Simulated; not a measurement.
# The series with 7 electrons, N to Lr⁹⁶⁺

What does a rising nuclear charge do to the levels of a fixed set of electrons? The series is run ion by ion, each ion in its NIST ground configuration.

The numbers are computed with a radial shooting solver on a logarithmic mesh, Libxc functionals (scalar-relativistic Kohn-Sham, PBE, spin-polarised, spherical densities, finite nucleus; open shells are filled with parallel spins first), except any that are marked as measured or tabulated.

## 1. The system

| Property | Result |
| --- | --- |
| electrons | 7 |
| ions | N, P⁸⁺, V¹⁶⁺, Ga²⁴⁺, Ag⁴⁰⁺, Cs⁴⁸⁺, Eu⁵⁶⁺, Lu⁶⁴⁺, Au⁷²⁺, Fr⁸⁰⁺, Am⁸⁸⁺, Lr⁹⁶⁺ |
| configuration | NIST ground configuration of each |

In the logs a row gives level, spin channel, occupation and eigenvalue; Etot, Ekin, Encl (electron-nucleus), Eh (Hartree) and Exc are energies, all in hartree; err is the last residual, it the number of iterations.

## 2. N, [He] 2s2 2p3

Input:

```text
Z 7
configuration [He] 2s2 2p3
relativity scalar-relativistic
functional pbe,pbe
spin polarised
nucleus finite rms 2.5582 fm
c 137.035999084
```

Log:

```text
1s      1   1.0000         -14.11819717
2s      1   1.0000          -0.73045926
2p      1   3.0000          -0.30498155
1s      2   1.0000         -14.06231569
2s      2   1.0000          -0.56240244
2p      2   0.0000          -0.15175570
Etot -54.567782949777495
Ekin 54.473805933663286
Encl -128.41673762262224
Eh 26.088714632688486
Exc -6.713565893507035
err 7.481708490682462e-10
it 18
```

Highest occupied level: 2p up at -8.299 eV.

From the orbitals of this run (lengths in bohr):

```csv
level,occupation,energy (eV),<r>,outermost maximum (interpolated),90 % within,nodes
1s up,1,-384.18,0.2301,0.148,0.413,0
1s down,1,-382.66,0.2294,0.148,0.411,0
2s up,1,-19.877,1.304,1.01,2.09,1
2s down,1,-15.304,1.364,1.03,2.21,1
2p up,3,-8.299,1.435,0.962,2.49,0
2p down,0,-4.129,1.650,1.01,2.97,0
```

The radial density on a logarithmic grid:

```csv
r (bohr),4πr²ρ (e/bohr)
0.00715,0.1212
0.00992,0.2245
0.0137,0.4037
0.0190,0.7215
0.0261,1.237
0.0363,2.066
0.0503,3.270
0.0693,4.760
0.0962,6.324
0.134,7.310
0.184,7.035
0.255,5.355
0.352,3.316
0.488,2.323
0.678,2.811
0.933,3.463
1.30,3.033
1.80,1.733
2.48,0.6432
3.44,0.1418
4.74,0.01834
6.57,0.001002
```

## 3. P⁸⁺, [He] 2s2 2p3

Input:

```text
Z 15
configuration [He] 2s2 2p3 3s0 3p0 3d0
relativity scalar-relativistic
functional pbe,pbe
spin polarised
nucleus finite rms 3.1889 fm
c 137.035999084
```

Log:

```text
1s      1   1.0000         -86.41635435
2s      1   1.0000         -14.31305282
2p      1   3.0000         -12.78571898
3s      1   0.0000          -5.10835722
3p      1   0.0000          -4.66886018
3d      1   0.0000          -4.13569965
1s      2   1.0000         -86.15269696
2s      2   1.0000         -13.78057830
2p      2   0.0000         -12.18440703
3s      2   0.0000          -4.97848054
3p      2   0.0000          -4.53404711
3d      2   0.0000          -3.99387561
Etot -306.27108457813597
Ekin 307.58051161408156
Encl -668.9635742671474
Eh 72.14474929228368
Exc -17.032771217353847
err 3.128563732866687e-10
it 16
```

2p up is the highest filled level (-347.92 eV).

## 4. V¹⁶⁺, [He] 2s2 2p3

Input:

```text
Z 23
configuration [He] 2s2 2p3 3s0 3p0 3d0
relativity scalar-relativistic
functional pbe,pbe
spin polarised
nucleus finite rms 3.6002 fm
c 137.035999084
```

Log:

```text
1s      1   1.0000        -223.90099156
2s      1   1.0000         -44.24788545
2p      1   3.0000         -41.44423092
3s      1   0.0000         -17.47928637
3p      1   0.0000         -16.60218601
3d      1   0.0000         -15.56856279
1s      2   1.0000        -223.41770923
2s      2   1.0000         -43.35943312
2p      2   0.0000         -40.39971004
3s      2   0.0000         -17.24957343
3p      2   0.0000         -16.35253189
3d      2   0.0000         -15.27749941
Etot -769.4446004113022
Ekin 778.2539543712453
Encl -1638.3701160297633
Eh 118.06908703833193
Exc -27.39752579111608
err 2.1673273570311032e-09
it 15
```

Highest occupied level: 2p up at -1127.8 eV.

## 5. Ga²⁴⁺, [He] 2s2 2p3

Input:

```text
Z 31
configuration [He] 2s2 2p3 3s0 3p0 3d0
relativity scalar-relativistic
functional pbe,pbe
spin polarised
nucleus finite rms 3.9973 fm
c 137.035999084
```

Log:

```text
1s      1   1.0000        -427.97966673
2s      1   1.0000         -90.91127807
2p      1   3.0000         -86.38512260
3s      1   0.0000         -37.20420953
3p      1   0.0000         -35.76722207
3d      1   0.0000         -34.15499394
1s      2   1.0000        -427.27267228
2s      2   1.0000         -89.66182167
2p      2   0.0000         -84.89497114
3s      2   0.0000         -36.87232531
3p      2   0.0000         -35.40103281
3d      2   0.0000         -33.71351722
Etot -1448.7360793400467
Ekin 1479.940143156463
Encl -3055.3974773721848
Eh 164.67734527875953
Exc -37.956090403084396
err 1.3852050664483852e-09
it 16
```

Highest occupied level: 2p up at -2350.7 eV.

## 6. Ag⁴⁰⁺, [He] 2s2 2p3

Input:

```text
Z 47
configuration [He] 2s2 2p3 3s0 3p0 3d0
relativity scalar-relativistic
functional pbe,pbe
spin polarised
nucleus finite rms 4.5454 fm
c 137.035999084
```

Log:

```text
1s      1   1.0000       -1046.11610366
2s      1   1.0000        -237.47720038
2p      1   3.0000        -226.27726206
3s      1   0.0000         -99.74069850
3p      1   0.0000         -96.27013115
3d      1   0.0000         -92.91113173
1s      2   1.0000       -1044.95082287
2s      2   1.0000        -235.47490195
2p      2   0.0000        -223.88297849
3s      2   0.0000         -99.19132871
3p      2   0.0000         -95.66133513
3d      2   0.0000         -92.16380438
Etot -3487.0588020329283
Ekin 3669.933163074898
Encl -7358.408931998227
Eh 261.4587125809137
Exc -60.04174569051272
err 3.830032793571693e-09
it 14
```

Highest occupied level: 2p up at -6157.3 eV.

## 7. Cs⁴⁸⁺, [He] 2s2 2p3

Input:

```text
Z 55
configuration [He] 2s2 2p3 3s0 3p0 3d0
relativity scalar-relativistic
functional pbe,pbe
spin polarised
nucleus finite rms 4.8041 fm
c 137.035999084
```

Log:

```text
1s      1   1.0000       -1467.83584642
2s      1   1.0000        -339.71592105
2p      1   3.0000        -322.06758038
3s      1   0.0000        -143.34224318
3p      1   0.0000        -137.96421082
3d      1   0.0000        -133.19306528
1s      2   1.0000       -1466.43583858
2s      2   1.0000        -337.31458488
2p      2   0.0000        -319.21216392
3s      2   0.0000        -142.67427291
3p      2   0.0000        -137.22701269
3d      2   0.0000        -132.28897113
Etot -4869.3397823472205
Ekin 5231.660447968701
Encl -10341.639535059212
Eh 312.43322695243205
Exc -71.79392220914147
err 4.510442830038693e-09
it 13
```

The top filled level is 2p up, -8763.9 eV.

## 8. Eu⁵⁶⁺, [He] 2s2 2p3

Input:

```text
Z 63
configuration [He] 2s2 2p3 3s0 3p0 3d0
relativity scalar-relativistic
functional pbe,pbe
spin polarised
nucleus finite rms 5.1115 fm
c 137.035999084
```

Log:

```text
1s      1   1.0000       -1971.96979086
2s      1   1.0000        -463.51939985
2p      1   3.0000        -435.82142767
3s      1   0.0000        -195.92531150
3p      1   0.0000        -187.60271097
3d      1   0.0000        -180.84621925
1s      2   1.0000       -1970.33169984
2s      2   1.0000        -460.69857197
2p      2   0.0000        -432.49691597
3s      2   0.0000        -195.12939834
3p      2   0.0000        -186.73044513
3d      2   0.0000        -179.78151709
Etot -6515.641117473925
Ekin 7179.1505504508295
Encl -13976.354934976109
Eh 365.77390896769066
Exc -84.21064191633616
err 2.323512661991414e-09
it 13
```

The top filled level is 2p up, -11859.3 eV.

## 9. Lu⁶⁴⁺, [He] 2s2 2p3

Input:

```text
Z 71
configuration [He] 2s2 2p3 3s0 3p0 3d0
relativity scalar-relativistic
functional pbe,pbe
spin polarised
nucleus finite rms 5.37 fm
c 137.035999084
```

Log:

```text
1s      1   1.0000       -2566.27323175
2s      1   1.0000        -611.31611819
2p      1   3.0000        -568.22891459
3s      1   0.0000        -258.29561540
3p      1   0.0000        -245.48640673
3d      1   0.0000        -235.96717043
1s      2   1.0000       -2564.39471443
2s      2   1.0000        -608.05055209
2p      2   0.0000        -564.42567248
3s      2   0.0000        -257.35962188
3p      2   0.0000        -244.47048974
3d      2   0.0000        -234.73662196
Etot -8448.967861828225
Ekin 9598.035904086713
Encl -18371.616922198315
Eh 422.10014605624724
Exc -97.48698977287081
err 9.276829109074262e-09
it 13
```

The top filled level is 2p up, -15462.3 eV.

## 10. Au⁷²⁺, [He] 2s2 2p3

Input:

```text
Z 79
configuration [He] 2s2 2p3 3s0 3p0 3d0
relativity scalar-relativistic
functional pbe,pbe
spin polarised
nucleus finite rms 5.4371 fm
c 137.035999084
```

Log:

```text
1s      1   1.0000       -3261.17085504
2s      1   1.0000        -786.40003811
2p      1   3.0000        -720.10179313
3s      1   0.0000        -331.53094315
3p      1   0.0000        -311.97293702
3d      1   0.0000        -298.66899628
1s      2   1.0000       -3259.05159889
2s      2   1.0000        -782.65880242
2p      2   0.0000        -715.80820664
3s      2   0.0000        -330.43900804
3p      2   0.0000        -310.80226581
3d      2   0.0000        -297.26539878
Etot -10699.92150578606
Ekin 12613.26426646573
Encl -23683.507983934847
Eh 482.2094746628636
Exc -111.88726297980617
err 1.0296504611992137e-08
it 13
```

The top filled level is 2p up, -19595.0 eV.

## 11. Fr⁸⁰⁺, [He] 2s2 2p3

Input:

```text
Z 87
configuration [He] 2s2 2p3 3s0 3p0 3d0
relativity scalar-relativistic
functional pbe,pbe
spin polarised
nucleus finite rms 5.6951 fm
c 137.035999084
```

Log:

```text
1s      1   1.0000       -4070.51246874
2s      1   1.0000        -993.25626818
2p      1   3.0000        -892.38617624
3s      1   0.0000        -417.07693603
3p      1   0.0000        -387.48380120
3d      1   0.0000        -369.08211771
1s      2   1.0000       -4068.15532006
2s      2   1.0000        -989.00193618
2p      2   0.0000        -887.58815392
3s      2   0.0000        -415.80823712
3p      2   0.0000        -386.14393369
3d      2   0.0000        -367.49552752
Etot -13308.95787766785
Ekin 16407.827918308714
Encl -30136.153425444303
Eh 547.1412047553388
Exc -127.77357528759904
err 3.025034365441789e-09
it 13
```

The top filled level is 2p up, -24283 eV.

## 12. Am⁸⁸⁺, [He] 2s2 2p3

Input:

```text
Z 95
configuration [He] 2s2 2p3 3s0 3p0 3d0
relativity scalar-relativistic
functional pbe,pbe
spin polarised
nucleus finite rms 5.9048 fm
c 137.035999084
```

Log:

```text
1s      1   1.0000       -5013.67116127
2s      1   1.0000       -1238.22869094
2p      1   3.0000       -1086.17495168
3s      1   0.0000        -516.93911262
3p      1   0.0000        -472.51234424
3d      1   0.0000        -447.35481797
1s      2   1.0000       -5011.08437349
2s      2   1.0000       -1233.41598788
2p      2   0.0000       -1080.85515083
3s      2   0.0000        -515.46574886
3p      2   0.0000        -470.98413781
3d      2   0.0000        -445.57120692
Etot -16332.114493094256
Ekin 21267.04509291218
Encl -38071.82819901654
Eh 618.3530249325477
Exc -145.6844119224422
err 2.1928582430648425e-09
it 13
```

2p up is the highest filled level (-29556 eV).

## 13. Lr⁹⁶⁺, [He] 2s2 2p3

Input:

```text
Z 103
configuration [He] 2s2 2p3 3s0 3p0 3d0
relativity scalar-relativistic
functional pbe,pbe
spin polarised
nucleus finite rms 5.9465 fm
c 137.035999084
```

Log:

```text
1s      1   1.0000       -6118.61806180
2s      1   1.0000       -1530.60978078
2p      1   3.0000       -1302.72412167
3s      1   0.0000        -633.98997010
3p      1   0.0000        -567.63405636
3d      1   0.0000        -533.65417632
1s      2   1.0000       -6115.81870323
2s      2   1.0000       -1525.18411068
2p      2   0.0000       -1296.86060148
3s      2   0.0000        -632.27356656
3p      2   0.0000        -565.89151488
3d      2   0.0000        -531.65325133
Etot -19849.628813891122
Ekin 27658.664570186178
Encl -48039.81984514721
Eh 697.9909024465892
Exc -166.46444137667697
err 3.1589227313336137e-09
it 13
```

The top filled level is 2p up, -35449 eV.

## 14. All runs together

```csv
ion,E (hartree),ε(1s down) (eV),ε(2s up) (eV),ε(2s down) (eV),ε(2p up) (eV),"ε(2p down, empty) (eV)",<r>(2p up) (bohr)
N,-54.56778,-382.66,-19.877,-15.304,-8.299,-4.129,1.435
P⁸⁺,-306.27108,-2344.3,-389.48,-374.99,-347.92,-331.55,0.4223
V¹⁶⁺,-769.44460,-6079.5,-1204.0,-1179.9,-1127.8,-1099.3,0.2505
Ga²⁴⁺,-1448.73608,-11626.7,-2473.8,-2439.8,-2350.7,-2310.1,0.1777
Ag⁴⁰⁺,-3487.05880,-28435,-6462.1,-6407.6,-6157.3,-6092.2,0.1115
Cs⁴⁸⁺,-4869.3398,-39904,-9244.1,-9178.8,-8763.9,-8686.2,0.09353
Eu⁵⁶⁺,-6515.6411,-53615,-12613.0,-12536.2,-11859.3,-11768.8,0.08026
Lu⁶⁴⁺,-8448.9679,-69781,-16634.8,-16545.9,-15462.3,-15358.8,0.07003
Au⁷²⁺,-10699.9215,-88683,-21399,-21297,-19595.0,-19478.1,0.06188
Fr⁸⁰⁺,-13308.9579,-110700,-27028,-26912,-24283,-24153,0.05520
Am⁸⁸⁺,-16332.1145,-136359,-33694,-33563,-29556,-29412,0.04962
Lr⁹⁶⁺,-19849.6288,-166420,-41650,-41502,-35449,-35289,0.04488
```

**Reading.** Between N and Lr⁹⁶⁺, 2p up binds 4271 times more strongly and its mean radius falls by a factor 32.0. The order of these tabulated levels, which need not hold every outer shell, does not change along the series.

Timing: 12 timed runs behind this needed 0.11 to 0.12 s of wall time each (median 0.11 s), on one thread (processor not recorded).
